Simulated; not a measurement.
# YbSb: equation of state, part 2 of 2

How stiff is YbSb, and at what volume does the pressure vanish? The cell is scaled evenly, atoms carried along, and solved with LAPW, PAW and all-electron datasets made for the crystal.

DFT PBEsol; a Materials Project cell. «Crystal datasets» are all-electron PAW datasets made for this crystal.

**7. Volume × 1.02, LAPW**

input.yaml

```yaml
crystal:
  lattice:
    - [0.0, 3.2117143112, 3.2117143112]
    - [3.2117143112, 0.0, 3.2117143112]
    - [3.2117143112, 3.2117143112, 0.0]
  atoms:
    - { symbol: Yb, position: [0.0, 0.0, 0.0] }
    - { symbol: Sb, position: [0.5, 0.5, 0.5] }
kpoints:
  mp_grid: { grid: [10, 10, 10] }
scf:
  occupations: { method: fermi_dirac, width: 0.03 }
hamiltonian:
  xc: pbesol
  pseudopotentials: { kind: all_electron, lapw: { basis_error: 0.00025 } }
output:
  forces: true
  stress: true
  eigenvalues: true
```

The log of the run, cut to the lines that bear on the results:

```text
LAPW: plane waves up to 8.091 Å⁻¹, error target 2.5e-4 eV per atom; small_component_spin mean_spin; Sb in spheres of 1.495 Å, 23 of its electrons in bands, Dirac shells []; Yb in spheres of 1.717 Å, 34 of its electrons in bands, Dirac shells []
[...]
Pseudopotentials: kind: all_electron
Pseudopotential: Yb, LAPW, valence charge 34, Koelling and Harmon's equation, gaussian nucleus
Pseudopotential: Sb, LAPW, valence charge 23, Koelling and Harmon's equation, gaussian nucleus
Functional definition: PBEsol
[...]
Crystal: 2 atoms, lattice volume = 66.258 Å³
Basis set: ecut = 249.44052177024284 eV, 609 PW (Γ), exchange–correlation at level 2
Bands: 35, of which v1, the nominal top of the filled ones, is band 29 counted from 1 (28 counted from 0)
Symmetry: 48 space group operations
Space group: Fm-3m (ITA 225), of the structure as read, at distance tolerance 4.0e-5 Å
k-points: 47 of 1000
[...]
SCF iter   1: F=—  HF=-558721.320122 eV  |F-HF|=—  |Δ(HF+E_count)|=         —  Δρ=5.37e-2  dr2=4.76e0  ethr=8.35e-3  ⟨swp⟩=2.0  Hψ=10482  notcnv=0
[...]
the basis was enlarged: its passes take 1.3 MiB over the memory plan, 1 of 1 planned eigensolver slots
[...]
SCF iter  11: F=-558718.037713 eV  HF=-558718.037713 eV  |F-HF|=4.56e-8  |Δ(HF+E_count)|=   7.06e-7  Δρ=4.61e-6  dr2=1.65e-8  ethr=4.36e-9  ⟨swp⟩=2.0  Hψ=4906  notcnv=0
[...]
SCF converged after 11 iterations
Free energy (F): -558718.037713 eV
[...]
E sigma→0 (E₀):  -558718.031966 eV
Entropy (-TS):   -0.011494 eV (-5.747 meV/atom)
Fermi energy:    10.847636 eV
[...]
--- Forces (eV/Å), atoms counted from 1 ---
  atom   1  Yb    -0.00000000     0.00000000     0.00000000
  atom   2  Sb     0.00000000    -0.00000000     0.00000000
[...]
--- Stress (GPa, compression-positive) ---
       -5.317067      -0.000000      -0.000000
       -0.000000      -5.317067      -0.000000
       -0.000000      -0.000000      -5.317067
  P = ⅓ Tr σ = -5.3171 GPa (-53.171 kbar)
--- Band table (eV; the first three rows and the last of 47) ---
[...]
```

It took 27 s on 1 thread, shared host.

This run gives: pressure -5.32 GPa; no gap.

**8. Volume × 1.02, PAW**

Changes to input.yaml since step 7:

```diff
@@ -14,3 +14,3 @@
   xc: pbesol
-  pseudopotentials: { kind: all_electron, lapw: { basis_error: 0.00025 } }
+  pseudopotentials: { kind: paw }
 output:
@@ -19 +19,2 @@
   eigenvalues: true
+  efg: { contact_densities: true }
```

The log of the run, cut to the lines that bear on the results:

```text
Sb, Yb: output.efg is read without spin–orbit coupling, which moves field gradients at and beside such atoms by some per cent and up to a factor of two; PAW files take it under magnetization.noncollinear and magnetization.spin_orbit
[...]
[... 4 set-up lines as earlier in the session ...]
[...]
Crystal: 2 atoms, lattice volume = 66.258 Å³
Basis set: ecut = 420 eV, 1291 PW (Γ), exchange–correlation on 64×64×64 points (8 copies of the dense FFT grid, shifted against one another)
Bands: 24, of which v1, the nominal top of the filled ones, is band 20 counted from 1 (19 counted from 0)
[... 2 set-up lines as earlier in the session ...]
k-points: 47 of 1000
[...]
Free energy (F): -20086.154231 eV
[...]
E sigma→0 (E₀):  -20086.148456 eV
Entropy (-TS):   -0.011550 eV (-5.775 meV/atom)
Fermi energy:    8.994660 eV
[...]
--- Forces (eV/Å), atoms counted from 1 ---
  atom   1  Yb    -0.00000000     0.00000000     0.00000000
  atom   2  Sb     0.00000000    -0.00000000     0.00000000
[...]
--- Stress (GPa, compression-positive) ---
       -5.333239      -0.000000      -0.000000
       -0.000000      -5.333239       0.000000
       -0.000000       0.000000      -5.333239
  P = ⅓ Tr σ = -5.3332 GPa (-53.332 kbar)
--- PAW observables at the nuclei: V_zz in 10²¹ V/m², potentials from the cell's mean, atoms counted from 1 ---
  atom   1  Yb V_zz =    -0.000000   η = 0.0000   by run symmetry: forbidden
            electrostatic potential = -13557.986020 V   contact ρ = 6420772.080933 e/Å³
  atom   2  Sb V_zz =    +0.000000   η = 0.0000   by run symmetry: forbidden
            electrostatic potential = -8409.546929 V   contact ρ = 1348139.993664 e/Å³
--- Band table (eV; the first three rows and the last of 47) ---
[... band rows left out ...]
[...]
```

It took 5.9 s on 1 thread, shared host.

Result: pressure -5.33 GPa; no gap.

**9. Volume × 1.04, LAPW**

input.yaml

```yaml
crystal:
  lattice:
    - [0.0, 3.2325701833, 3.2325701833]
    - [3.2325701833, 0.0, 3.2325701833]
    - [3.2325701833, 3.2325701833, 0.0]
  atoms:
    - { symbol: Yb, position: [0.0, 0.0, 0.0] }
    - { symbol: Sb, position: [0.5, 0.5, 0.5] }
kpoints:
  mp_grid: { grid: [10, 10, 10] }
scf:
  occupations: { method: fermi_dirac, width: 0.03 }
hamiltonian:
  xc: pbesol
  pseudopotentials: { kind: all_electron, lapw: { basis_error: 0.00025 } }
output:
  forces: true
  stress: true
  eigenvalues: true
```

The log of the run, cut to the lines that bear on the results:

```text
LAPW: plane waves up to 8.032 Å⁻¹, error target 2.5e-4 eV per atom; small_component_spin mean_spin; Sb in spheres of 1.504 Å, 23 of its electrons in bands, Dirac shells []; Yb in spheres of 1.729 Å, 34 of its electrons in bands, Dirac shells []
[...]
[... 4 set-up lines as earlier in the session ...]
[...]
Crystal: 2 atoms, lattice volume = 67.558 Å³
Basis set: ecut = 245.7835338437332 eV, 609 PW (Γ), exchange–correlation at level 2
Bands: 35, of which v1, the nominal top of the filled ones, is band 29 counted from 1 (28 counted from 0)
[... 1 set-up line as earlier in the session ...]
Space group: Fm-3m (ITA 225), of the structure as read, at distance tolerance 4.1e-5 Å
k-points: 47 of 1000
[...]
SCF iter   1: F=—  HF=-558721.213504 eV  |F-HF|=—  |Δ(HF+E_count)|=         —  Δρ=5.24e-2  dr2=4.70e0  ethr=8.24e-3  ⟨swp⟩=2.0  Hψ=10482  notcnv=0
[...]
the basis was enlarged: its passes take 1.4 MiB over the memory plan, 1 of 1 planned eigensolver slots
[...]
SCF iter  12: F=-558717.992738 eV  HF=-558717.992738 eV  |F-HF|=4.66e-10  |Δ(HF+E_count)|=   1.13e-8  Δρ=3.13e-7  dr2=1.05e-10  ethr=3.75e-11  ⟨swp⟩=2.0  Hψ=4912  notcnv=0
[...]
SCF converged after 12 iterations
Free energy (F): -558717.992738 eV
[...]
E sigma→0 (E₀):  -558717.986868 eV
Entropy (-TS):   -0.011740 eV (-5.870 meV/atom)
Fermi energy:    10.566699 eV
[...]
--- Forces (eV/Å), atoms counted from 1 ---
  atom   1  Yb     0.00000000    -0.00000000    -0.00000000
  atom   2  Sb    -0.00000000     0.00000000     0.00000000
[...]
--- Stress (GPa, compression-positive) ---
       -5.766600       0.000000       0.000000
        0.000000      -5.766600       0.000000
        0.000000       0.000000      -5.766600
  P = ⅓ Tr σ = -5.7666 GPa (-57.666 kbar)
--- Band table (eV; the first three rows and the last of 47) ---
[...]
```

Run time: 28 s. Hardware: 1 thread, shared host.

This run gives: pressure -5.77 GPa; no gap.

**10. Volume × 1.04, PAW**

Changes to input.yaml since step 9:

```diff
@@ -14,3 +14,3 @@
   xc: pbesol
-  pseudopotentials: { kind: all_electron, lapw: { basis_error: 0.00025 } }
+  pseudopotentials: { kind: paw }
 output:
@@ -19 +19,2 @@
   eigenvalues: true
+  efg: { contact_densities: true }
```

The log of the run, cut to the lines that bear on the results:

```text
Sb, Yb: output.efg is read without spin–orbit coupling, which moves field gradients at and beside such atoms by some per cent and up to a factor of two; PAW files take it under magnetization.noncollinear and magnetization.spin_orbit
[...]
[... 4 set-up lines as earlier in the session ...]
[...]
Crystal: 2 atoms, lattice volume = 67.558 Å³
Basis set: ecut = 420 eV, 1363 PW (Γ), exchange–correlation on 64×64×64 points (8 copies of the dense FFT grid, shifted against one another)
Bands: 24, of which v1, the nominal top of the filled ones, is band 20 counted from 1 (19 counted from 0)
[... 2 set-up lines as earlier in the session ...]
k-points: 47 of 1000
[...]
Free energy (F): -20086.109124 eV
[...]
E sigma→0 (E₀):  -20086.103223 eV
Entropy (-TS):   -0.011802 eV (-5.901 meV/atom)
Fermi energy:    8.749236 eV
[...]
--- Forces (eV/Å), atoms counted from 1 ---
  atom   1  Yb    -0.00000000     0.00000000     0.00000000
  atom   2  Sb     0.00000000     0.00000000    -0.00000000
[...]
--- Stress (GPa, compression-positive) ---
       -5.782878      -0.000000      -0.000000
       -0.000000      -5.782878      -0.000000
        0.000000       0.000000      -5.782878
  P = ⅓ Tr σ = -5.7829 GPa (-57.829 kbar)
--- PAW observables at the nuclei: V_zz in 10²¹ V/m², potentials from the cell's mean, atoms counted from 1 ---
  atom   1  Yb V_zz =    -0.000000   η = 0.0000   by run symmetry: forbidden
            electrostatic potential = -13557.711994 V   contact ρ = 6420768.990565 e/Å³
  atom   2  Sb V_zz =    -0.000000   η = 0.0000   by run symmetry: forbidden
            electrostatic potential = -8409.258558 V   contact ρ = 1348140.834082 e/Å³
--- Band table (eV; the first three rows and the last of 47) ---
[... band rows left out ...]
[...]
```

It took 6.3 s on 1 thread, shared host.

This run gives: pressure -5.78 GPa; no gap.

**11. Volume × 1.04, crystal datasets**

Changes to input.yaml since step 10:

```diff
@@ -14,3 +14,3 @@
   xc: pbesol
-  pseudopotentials: { kind: paw }
+  pseudopotentials: { kind: all_electron, datasets: crystal }
 output:
```

The log of the run, cut to the lines that bear on the results:

```text
[...]
Sb, Yb: output.efg is read without spin–orbit coupling, which moves field gradients at and beside such atoms by some per cent and up to a factor of two; PAW files take it under magnetization.noncollinear and magnetization.spin_orbit
[...]
[... 4 set-up lines as earlier in the session ...]
[...]
Crystal: 2 atoms, lattice volume = 67.558 Å³
Basis set: ecut = 280 eV, 725 PW (Γ), exchange–correlation on 50×50×50 points (8 copies of the dense FFT grid, shifted against one another)
Bands: 24, of which v1, the nominal top of the filled ones, is band 20 counted from 1 (19 counted from 0)
[...]
Fermi energy:    10.566671 eV
[...]
  The terms above E_closure are by the made datasets' own strengths, without shells solved beside the bands.
--- Forces (eV/Å), atoms counted from 1 ---
  atom   1  Yb    -0.00000000     0.00000000     0.00000000
  atom   2  Sb    -0.00000000     0.00000000     0.00000000
[...]
--- Stress (GPa, compression-positive) ---
       -5.766983      -0.000000       0.000000
        0.000000      -5.766983       0.000000
       -0.000000      -0.000000      -5.766983
  P = ⅓ Tr σ = -5.7670 GPa (-57.670 kbar)
--- PAW observables at the nuclei: V_zz in 10²¹ V/m², potentials from the cell's mean, atoms counted from 1 ---
  atom   1  Yb V_zz =    -0.000000   η = 0.0000   by run symmetry: forbidden
            electrostatic potential = -13555.107829 V   contact ρ = 6418011.438128 e/Å³
  atom   2  Sb V_zz =    +0.000000   η = 0.0000   by run symmetry: forbidden
            electrostatic potential = -8407.312658 V   contact ρ = 1348012.516475 e/Å³
--- Band table (eV; the first three rows and the last of 47) ---
[... band rows left out ...]
[...]
```

Run time: 13 s. Hardware: 1 thread, shared host.

This run gives: pressure -5.77 GPa; no gap.

**12. The equation of state**

The rows at scale 1 come from earlier runs of the unscaled cell with the same settings.

| method | volume (Å³/atom) | F above the lowest (meV/atom) | pressure (GPa) |
| --- | --- | --- | --- |
| LAPW | 31.180 | 0.0 | -3.58 |
| LAPW | 31.830 | 15.9 | -4.23 |
| LAPW | 32.480 | 34.2 | -4.81 |
| LAPW | 33.129 | 54.7 | -5.32 |
| LAPW | 33.779 | 77.2 | -5.77 |
| PAW | 31.180 | 0.0 | -3.59 |
| PAW | 31.830 | 15.9 | -4.25 |
| PAW | 32.480 | 34.3 | -4.82 |
| PAW | 33.129 | 55.0 | -5.33 |
| PAW | 33.779 | 77.5 | -5.78 |
| crystal datasets | 31.180 | – | -3.58 |
| crystal datasets | 32.480 | – | -4.81 |
| crystal datasets | 33.779 | – | -5.77 |

**13. Summary of results**

The summary covers parts 1 to 2.

| quantity | value |
| --- | --- |
| pressure at 31.18 Å³/atom (LAPW) | -3.58 GPa |
| pressure at 33.78 Å³/atom (LAPW) | -5.77 GPa |

**Reading.** Over this range the mean stiffness −dP/dlnV is 27 GPa by LAPW; the pressure keeps one sign, so equilibrium lies outside the range. No thermal or zero-point expansion is included. No U acts on the open f shell, so these are results of the method and may differ from the real material's. Spin-orbit coupling is left out, though the cell holds Yb; in elements this heavy it can shift bands and gaps by tenths of an eV.
